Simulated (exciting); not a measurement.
# TaRh3 (Pm-3m) in exciting: reference runs

Aim: a first look at TaRh3 with PBEsol, on the cell as given, and energy against volume gives the equilibrium volume and stiffness.

All numbers are computed with exciting sodium; they aren't measurements. Logs are shortened: lines on timing, memory, paths and dates and some standing lists are left out, and cuts for length are marked.

### 1 The crystal as given

The structure is cubic, space group Pm-3m (No. 221). Conventional cell: a = 3.860 Å, b = 3.860 Å, c = 3.860 Å, α = 90.00°, β = 90.00°, γ = 90.00°. Ta (site symmetry m-3m) is surrounded by 12 Rh at 2.73 Å. Rh (site symmetry 4/mmm) has 4 Ta at 2.73 Å and 8 Rh at 2.73 Å as nearest neighbours.

### 2 Single point, PBEsol

File input.xml:

```xml
<input>
  <title>TaRh3</title>
  <structure speciespath="./" tshift="false">
    <crystal scale="1">
      <basevect>7.294342841055 0.000000000000 0.000000000000</basevect>
      <basevect>0.000000000000 7.294342841055 0.000000000000</basevect>
      <basevect>0.000000000000 0.000000000000 7.294342841055</basevect>
    </crystal>
    <species speciesfile="Ta.xml" rmt="2.3">
      <atom coord="0.000000000000 0.000000000000 0.000000000000"/>
    </species>
    <species speciesfile="Rh.xml" rmt="2.3">
      <atom coord="0.500000000000 0.500000000000 0.000000000000"/>
      <atom coord="0.500000000000 0.000000000000 0.500000000000"/>
      <atom coord="0.000000000000 0.500000000000 0.500000000000"/>
    </species>
  </structure>
  <groundstate do="fromscratch" ngridk="7 7 7" rgkmax="9" gmaxvr="14" lmaxapw="10" lmaxmat="10" lmaxvr="8" xctype="GGA_PBE_SOL" stype="Fermi Dirac" swidth="0.00183747" nempty="30" ValenceRelativity="iora*" epsengy="1e-05" epspot="1e-05" maxscl="60" tforce="true" outputlevel="normal"/>
  <properties>
    <chargedensityplot>
      <plot3d>
        <box grid="20 20 20">
          <origin coord="0 0 0"/>
          <point coord="1 0 0"/>
          <point coord="0 1 0"/>
          <point coord="0 0 1"/>
        </box>
      </plot3d>
    </chargedensityplot>
    <elfplot>
      <plot3d>
        <box grid="20 20 20">
          <origin coord="0 0 0"/>
          <point coord="1 0 0"/>
          <point coord="0 1 0"/>
          <point coord="0 0 1"/>
        </box>
      </plot3d>
    </elfplot>
    <exccplot>
      <plot3d>
        <box grid="20 20 20">
          <origin coord="0 0 0"/>
          <point coord="1 0 0"/>
          <point coord="0 1 0"/>
          <point coord="0 0 1"/>
        </box>
      </plot3d>
    </exccplot>
  </properties>
</input>
```

Potentials or basis: all-electron LAPW+lo, shipped species files, valence relativity iora*.

Run with:

```bash
$ OMP_NUM_THREADS=1 exciting_smp
```

INFO.OUT:

```text
================================================================================
EXCITING SODIUM started
[... 10 lines left out ...]

 Lattice vectors (cartesian) :
      7.2943428411      0.0000000000      0.0000000000
      0.0000000000      7.2943428411      0.0000000000
      0.0000000000      0.0000000000      7.2943428411

 Reciprocal lattice vectors (cartesian) :
      0.8613778436      0.0000000000      0.0000000000
      0.0000000000      0.8613778436      0.0000000000
      0.0000000000      0.0000000000      0.8613778436

 Unit cell volume                           :     388.1132906939
 Brillouin zone volume                      :       0.6391180601

 Species :    1 (Ta)
     parameters loaded from                 :    Ta.xml
     name                                   :    tantalum
     nuclear charge                         :     -73.00000000
     electronic charge                      :      73.00000000
     atomic mass                            :  329847.84330000
     muffin-tin radius                      :       2.30000000
     # of radial points in muffin-tin       :     450

     atomic positions (lattice) :
       1 :   0.00000000  0.00000000  0.00000000

 Species :    2 (Rh)
     parameters loaded from                 :    Rh.xml
     name                                   :    rhodium
     nuclear charge                         :     -45.00000000
     electronic charge                      :      45.00000000
     atomic mass                            :  187585.25100000
     muffin-tin radius                      :       2.30000000
     # of radial points in muffin-tin       :     400

     atomic positions (lattice) :
       1 :   0.50000000  0.50000000  0.00000000
       2 :   0.50000000  0.00000000  0.50000000
       3 :   0.00000000  0.50000000  0.50000000

 Total number of atoms per unit cell        :       4

 Spin treatment                             :    spin-unpolarised

 Number of Bravais lattice symmetries       :      48
 Number of crystal symmetries               :      48

 k-point grid                               :       7    7    7
 Total number of k-points                   :      20
 k-point set is reduced with crystal symmetries

 R^MT_min * |G+k|_max (rgkmax)              :       9.00000000
 Species with R^MT_min                      :       1 (Ta)
 Maximum |G+k| for APW functions            :       3.91304348
 Maximum |G| for potential and density      :      14.00000000

 G-vector grid sizes                        :      36    36    36
 Total number of G-vectors                  :   17941

 Maximum angular momentum used for
     APW functions                          :      10
     computing H and O matrix elements      :      10
     potential and density                  :       8
     inner part of muffin-tin               :       2

 Total nuclear charge                       :    -208.00000000
 Total electronic charge                    :     208.00000000
 Total core charge                          :     130.00000000
 Total valence charge                       :      78.00000000

 Number of empty states                     :      30
 Total number of valence states             :      70

 Maximum Hamiltonian size                   :     473
 Maximum number of plane-waves              :     407
 Total number of local-orbitals             :      66

 Exchange-correlation type                  :      22
     PBEsol, Phys. Rev. Lett. 100, 136406 (2008)
     Generalised gradient approximation (GGA)

 Smearing scheme                            :    Fermi-Dirac
 Smearing width                             :       0.00183747

 Using multisecant Broyden potential mixing
[... 6 lines left out ...]
* Groundstate module started                                                   *
********************************************************************************
 Output level for this task is set to normal

++++++++++++++++++++++++++++++++++++++++++++++++++++++++++++++++++++++++++++++++
[... 5 lines left out ...]
[... 36 lines left out ...]
                  atom     3    Rh          :        43.26175025
                  atom     4    Rh          :        43.26175025
     total charge in muffin-tins            :       199.91104926
     total charge                           :       208.00000000

 RMS change in effective potential (target) :  0.930801E-09  ( 0.100000E-04)
 Absolute change in total energy   (target) :  0.117908E-05  ( 0.100000E-04)
 Charge distance                   (target) :  0.421077E-09  ( 0.100000E-04)
 Abs. change in max-nonIBS-force   (target) :   0.00000      ( 0.500000E-04)

++++++++++++++++++++++++++++++++++++++++++++++++++++++++++++++++++++++++++++++++
| Convergency criteria checked for the last 2 iterations                       +
| Convergence targets achieved. Performing final SCF iteration                 +
++++++++++++++++++++++++++++++++++++++++++++++++++++++++++++++++++++++++++++++++
 Total energy                               :    -29970.30256349
 _______________________________________________________________
 Fermi energy                               :         0.47896882
 Kinetic energy                             :     32489.37867935
 Coulomb energy                             :    -61736.98301437
 Exchange energy                            :      -709.58335290
 Correlation energy                         :       -13.11487557

 DOS at Fermi energy (states/Ha/cell)       :        71.03129379

 Electron charges :
     core                                   :       130.00000000
     core leakage                           :         0.00000957
     valence                                :        78.00000000
     interstitial                           :         8.08895074
     charge in muffin-tin spheres :
                  atom     1    Ta          :        70.12579852
                  atom     2    Rh          :        43.26175025
                  atom     3    Rh          :        43.26175025
                  atom     4    Rh          :        43.26175025
     total charge in muffin-tins            :       199.91104926
     total charge                           :       208.00000000

++++++++++++++++++++++++++++++++++++++++++++++++++++++++++++++++++++++++++++++++
+ Self-consistent loop stopped                                                 +
++++++++++++++++++++++++++++++++++++++++++++++++++++++++++++++++++++++++++++++++
 STATE.OUT is written

--------------------------------------------------------------------------------
- Writing atomic positions and forces                                          -
--------------------------------------------------------------------------------

 Atomic positions (lattice) :
 atom     1  Ta  :     0.00000000    0.00000000    0.00000000
 atom     2  Rh  :     0.50000000    0.50000000    0.00000000
 atom     3  Rh  :     0.50000000    0.00000000    0.50000000
 atom     4  Rh  :     0.00000000    0.50000000    0.50000000

 Total atomic forces including IBS (cartesian) :
 atom     1  Ta  :    -0.00000000    0.00000000    0.00000000
 atom     2  Rh  :     0.00000000    0.00000000   -0.00000000
 atom     3  Rh  :    -0.00000000   -0.00000000   -0.00000000
 atom     4  Rh  :    -0.00000000   -0.00000000    0.00000000

 Atomic force components including IBS (cartesian) :
 atom     1  Ta  :    -0.00000000   -0.00000000   -0.00000000   HF force
                 :     0.00000000   -0.00000000    0.00000000   core correction
                 :     0.00000000    0.00000000    0.00000000   IBS correction
 atom     2  Rh  :     0.00000000   -0.00000000   -0.00000000   HF force
                 :    -0.00000000   -0.00000000   -0.00000000   core correction
                 :    -0.00000000   -0.00000000    0.00000000   IBS correction
 atom     3  Rh  :    -0.00000000    0.00000000    0.00000000   HF force
                 :     0.00000000    0.00000000   -0.00000000   core correction
                 :    -0.00000000    0.00000000    0.00000000   IBS correction
 atom     4  Rh  :     0.00000000    0.00000000    0.00000000   HF force
                 :     0.00000000    0.00000000   -0.00000000   core correction
                 :     0.00000000    0.00000000    0.00000000   IBS correction

********************************************************************************
* Groundstate module stopped                                                   *
********************************************************************************

--------------------------------------------------------------------------------
- CAUTION! Warnings have been written in file WARNING.OUT !                    -
--------------------------------------------------------------------------------
================================================================================
| EXCITING SODIUM stopped                                                      =
================================================================================
```

It took 4 min on 1 thread of Arm Neoverse V1, shared host; peak memory 0.19 GiB.

Results:

| Quantity | Value |
| --- | --- |
| Free energy | -815533.4993 eV |
| Band gap on the k mesh | none (metal or under the smearing width) |
| All electrons inside the program's atomic spheres | Ta 70.13; Rh 43.26 (radii Ta 2.3, Rh 2.3 bohr) |

Caveat: the log's total energy holds no entropy term; the free energy is that total less TS from the occupations. Spin-orbit coupling is left out, which matters for the levels of Ta.

### 3 Equation of state, PBEsol, 13.52 Å³/atom (volume scaled by 0.94)

File input.xml:

```xml
<input>
  <title>TaRh3</title>
  <structure speciespath="./" tshift="false">
    <crystal scale="1">
      <basevect>7.145436919227 0.000000000000 0.000000000000</basevect>
      <basevect>0.000000000000 7.145436919227 0.000000000000</basevect>
      <basevect>0.000000000000 0.000000000000 7.145436919227</basevect>
    </crystal>
    <species speciesfile="Ta.xml" rmt="2.3">
      <atom coord="0.000000000000 0.000000000000 0.000000000000"/>
    </species>
    <species speciesfile="Rh.xml" rmt="2.3">
      <atom coord="0.500000000000 0.500000000000 0.000000000000"/>
      <atom coord="0.500000000000 0.000000000000 0.500000000000"/>
      <atom coord="0.000000000000 0.500000000000 0.500000000000"/>
    </species>
  </structure>
  <groundstate do="fromscratch" ngridk="7 7 7" rgkmax="9" gmaxvr="14" lmaxapw="10" lmaxmat="10" lmaxvr="8" xctype="GGA_PBE_SOL" stype="Fermi Dirac" swidth="0.00183747" nempty="30" ValenceRelativity="iora*" epsengy="1e-05" epspot="1e-05" maxscl="60" outputlevel="normal"/>
</input>
```

Potentials or basis: all-electron LAPW+lo, shipped species files, valence relativity iora*.

Run with:

```bash
$ OMP_NUM_THREADS=1 exciting_smp
```

It took 2.3 min on 1 thread of Arm Neoverse V1, shared host; peak memory 0.19 GiB.

It converged, with:

* Free energy: -815533.3535 eV
* Band gap on the k mesh: none (metal or under the smearing width)
* All electrons inside the program's atomic spheres: Ta 70.24; Rh 43.36 (radii Ta 2.3, Rh 2.3 bohr)

Caveat: the log's total energy holds no entropy term; the free energy is that total less TS from the occupations.

### 4 Equation of state, PBEsol, 13.80 Å³/atom (volume scaled by 0.96)

Changes to input.xml since step 3:

```diff
@@ -4,5 +4,5 @@
     <crystal scale="1">
-      <basevect>7.145436919227 0.000000000000 0.000000000000</basevect>
-      <basevect>0.000000000000 7.145436919227 0.000000000000</basevect>
-      <basevect>0.000000000000 0.000000000000 7.145436919227</basevect>
+      <basevect>7.195758555631 0.000000000000 0.000000000000</basevect>
+      <basevect>0.000000000000 7.195758555631 0.000000000000</basevect>
+      <basevect>0.000000000000 0.000000000000 7.195758555631</basevect>
     </crystal>
```

Run with:

```bash
$ OMP_NUM_THREADS=1 exciting_smp
```

Run time: 2.9 min. Hardware: 1 thread of Arm Neoverse V1, shared host; peak memory 0.18 GiB.

It converged, with:

```yaml
Free_energy: -815533.4507 eV
Band_gap_on_the_k_mesh: none (metal or under the smearing width)
All_electrons_inside_the_program's_atomic_spheres: Ta 70.20; Rh 43.33 (radii Ta 2.3, Rh 2.3 bohr)
```

Caveat: the log's total energy holds no entropy term; the free energy is that total less TS from the occupations.

### 5 Equation of state, PBEsol, 14.09 Å³/atom (volume scaled by 0.98)

Changes to input.xml since step 4:

```diff
@@ -4,5 +4,5 @@
     <crystal scale="1">
-      <basevect>7.195758555631 0.000000000000 0.000000000000</basevect>
-      <basevect>0.000000000000 7.195758555631 0.000000000000</basevect>
-      <basevect>0.000000000000 0.000000000000 7.195758555631</basevect>
+      <basevect>7.245386044795 0.000000000000 0.000000000000</basevect>
+      <basevect>0.000000000000 7.245386044795 0.000000000000</basevect>
+      <basevect>0.000000000000 0.000000000000 7.245386044795</basevect>
     </crystal>
```

Run with:

```bash
$ OMP_NUM_THREADS=1 exciting_smp
```

Wall time 3 min (1 thread of Arm Neoverse V1, shared host); peak memory 0.18 GiB.

The run converged. Its results:

```
Free energy                                       : -815533.4980 eV
Band gap on the k mesh                            : none (metal or under the smearing width)
All electrons inside the program's atomic spheres : Ta 70.16; Rh 43.29 (radii Ta 2.3, Rh 2.3 bohr)
```

Caveat: the log's total energy holds no entropy term; the free energy is that total less TS from the occupations.

### 6 Equation of state, PBEsol, 14.38 Å³/atom

Changes to input.xml since step 5:

```diff
@@ -4,5 +4,5 @@
     <crystal scale="1">
-      <basevect>7.245386044795 0.000000000000 0.000000000000</basevect>
-      <basevect>0.000000000000 7.245386044795 0.000000000000</basevect>
-      <basevect>0.000000000000 0.000000000000 7.245386044795</basevect>
+      <basevect>7.294342841055 0.000000000000 0.000000000000</basevect>
+      <basevect>0.000000000000 7.294342841055 0.000000000000</basevect>
+      <basevect>0.000000000000 0.000000000000 7.294342841055</basevect>
     </crystal>
```

Potentials or basis: all-electron LAPW+lo, shipped species files, valence relativity iora*.

Run with:

```bash
$ OMP_NUM_THREADS=1 exciting_smp
```

It took 2.9 min on 1 thread of Arm Neoverse V1, shared host; peak memory 0.19 GiB.

The run converged. Its results:

```
Free energy                                       : -815533.4993 eV
Band gap on the k mesh                            : none (metal or under the smearing width)
All electrons inside the program's atomic spheres : Ta 70.13; Rh 43.26 (radii Ta 2.3, Rh 2.3 bohr)
```

Caveat: the log's total energy holds no entropy term; the free energy is that total less TS from the occupations.

### 7 Equation of state, PBEsol, 14.67 Å³/atom (volume scaled by 1.02)

Changes to input.xml since step 6:

```diff
@@ -4,5 +4,5 @@
     <crystal scale="1">
-      <basevect>7.294342841055 0.000000000000 0.000000000000</basevect>
-      <basevect>0.000000000000 7.294342841055 0.000000000000</basevect>
-      <basevect>0.000000000000 0.000000000000 7.294342841055</basevect>
+      <basevect>7.342651155120 0.000000000000 0.000000000000</basevect>
+      <basevect>0.000000000000 7.342651155120 0.000000000000</basevect>
+      <basevect>0.000000000000 0.000000000000 7.342651155120</basevect>
     </crystal>
```

Run with:

```bash
$ OMP_NUM_THREADS=1 exciting_smp
```

It took 2.4 min on 1 thread of Arm Neoverse V1, shared host; peak memory 0.19 GiB.

The run converged. Its results:

| Item | Value |
| --- | --- |
| Free energy | -815533.4603 eV |
| Band gap on the k mesh | none (metal or under the smearing width) |
| All electrons inside the program's atomic spheres | Ta 70.09; Rh 43.23 (radii Ta 2.3, Rh 2.3 bohr) |

Caveat: the log's total energy holds no entropy term; the free energy is that total less TS from the occupations.

### 8 Equation of state, PBEsol, 14.95 Å³/atom (volume scaled by 1.04)

Changes to input.xml since step 7:

```diff
@@ -4,5 +4,5 @@
     <crystal scale="1">
-      <basevect>7.342651155120 0.000000000000 0.000000000000</basevect>
-      <basevect>0.000000000000 7.342651155120 0.000000000000</basevect>
-      <basevect>0.000000000000 0.000000000000 7.342651155120</basevect>
+      <basevect>7.390332044017 0.000000000000 0.000000000000</basevect>
+      <basevect>0.000000000000 7.390332044017 0.000000000000</basevect>
+      <basevect>0.000000000000 0.000000000000 7.390332044017</basevect>
     </crystal>
```

Run with:

```bash
$ OMP_NUM_THREADS=1 exciting_smp
```

Run time: 3 min. Hardware: 1 thread of Arm Neoverse V1, shared host; peak memory 0.19 GiB.

It converged, with:

- Free energy: -815533.3865 eV
- Band gap on the k mesh: none (metal or under the smearing width)
- All electrons inside the program's atomic spheres: Ta 70.06; Rh 43.20 (radii Ta 2.3, Rh 2.3 bohr)

Caveat: the log's total energy holds no entropy term; the free energy is that total less TS from the occupations.

### 9 Equation of state, PBEsol, 15.24 Å³/atom (volume scaled by 1.06)

Changes to input.xml since step 8:

```diff
@@ -4,5 +4,5 @@
     <crystal scale="1">
-      <basevect>7.390332044017 0.000000000000 0.000000000000</basevect>
-      <basevect>0.000000000000 7.390332044017 0.000000000000</basevect>
-      <basevect>0.000000000000 0.000000000000 7.390332044017</basevect>
+      <basevect>7.437405491790 0.000000000000 0.000000000000</basevect>
+      <basevect>0.000000000000 7.437405491790 0.000000000000</basevect>
+      <basevect>0.000000000000 0.000000000000 7.437405491790</basevect>
     </crystal>
```

Potentials or basis: all-electron LAPW+lo, shipped species files, valence relativity iora*.

Run with:

```bash
$ OMP_NUM_THREADS=1 exciting_smp
```

Wall time 3.1 min (1 thread of Arm Neoverse V1, shared host); peak memory 0.19 GiB.

Results (log left out):

```
Free energy                                       : -815533.2819 eV
Band gap on the k mesh                            : none (metal or under the smearing width)
All electrons inside the program's atomic spheres : Ta 70.04; Rh 43.18 (radii Ta 2.3, Rh 2.3 bohr)
```

Caveat: the log's total energy holds no entropy term; the free energy is that total less TS from the occupations.

### 10 Equation of state, PBEsol

No new run: the results of the series are fitted here.

Results:

```
Equilibrium volume                      : 14.24 Å³/atom
Bulk modulus                            : 292 GPa
Pressure derivative of the bulk modulus : 5.2 (rough: it moves with the points fitted)
```

Energy against volume, from the lowest point:
```tsv
volume (Å³/atom)	energy (meV/atom)
13.515	36.43
13.803	12.15
14.091	0.31
14.378	0.00
14.666	9.74
14.953	28.18
15.241	54.35
```
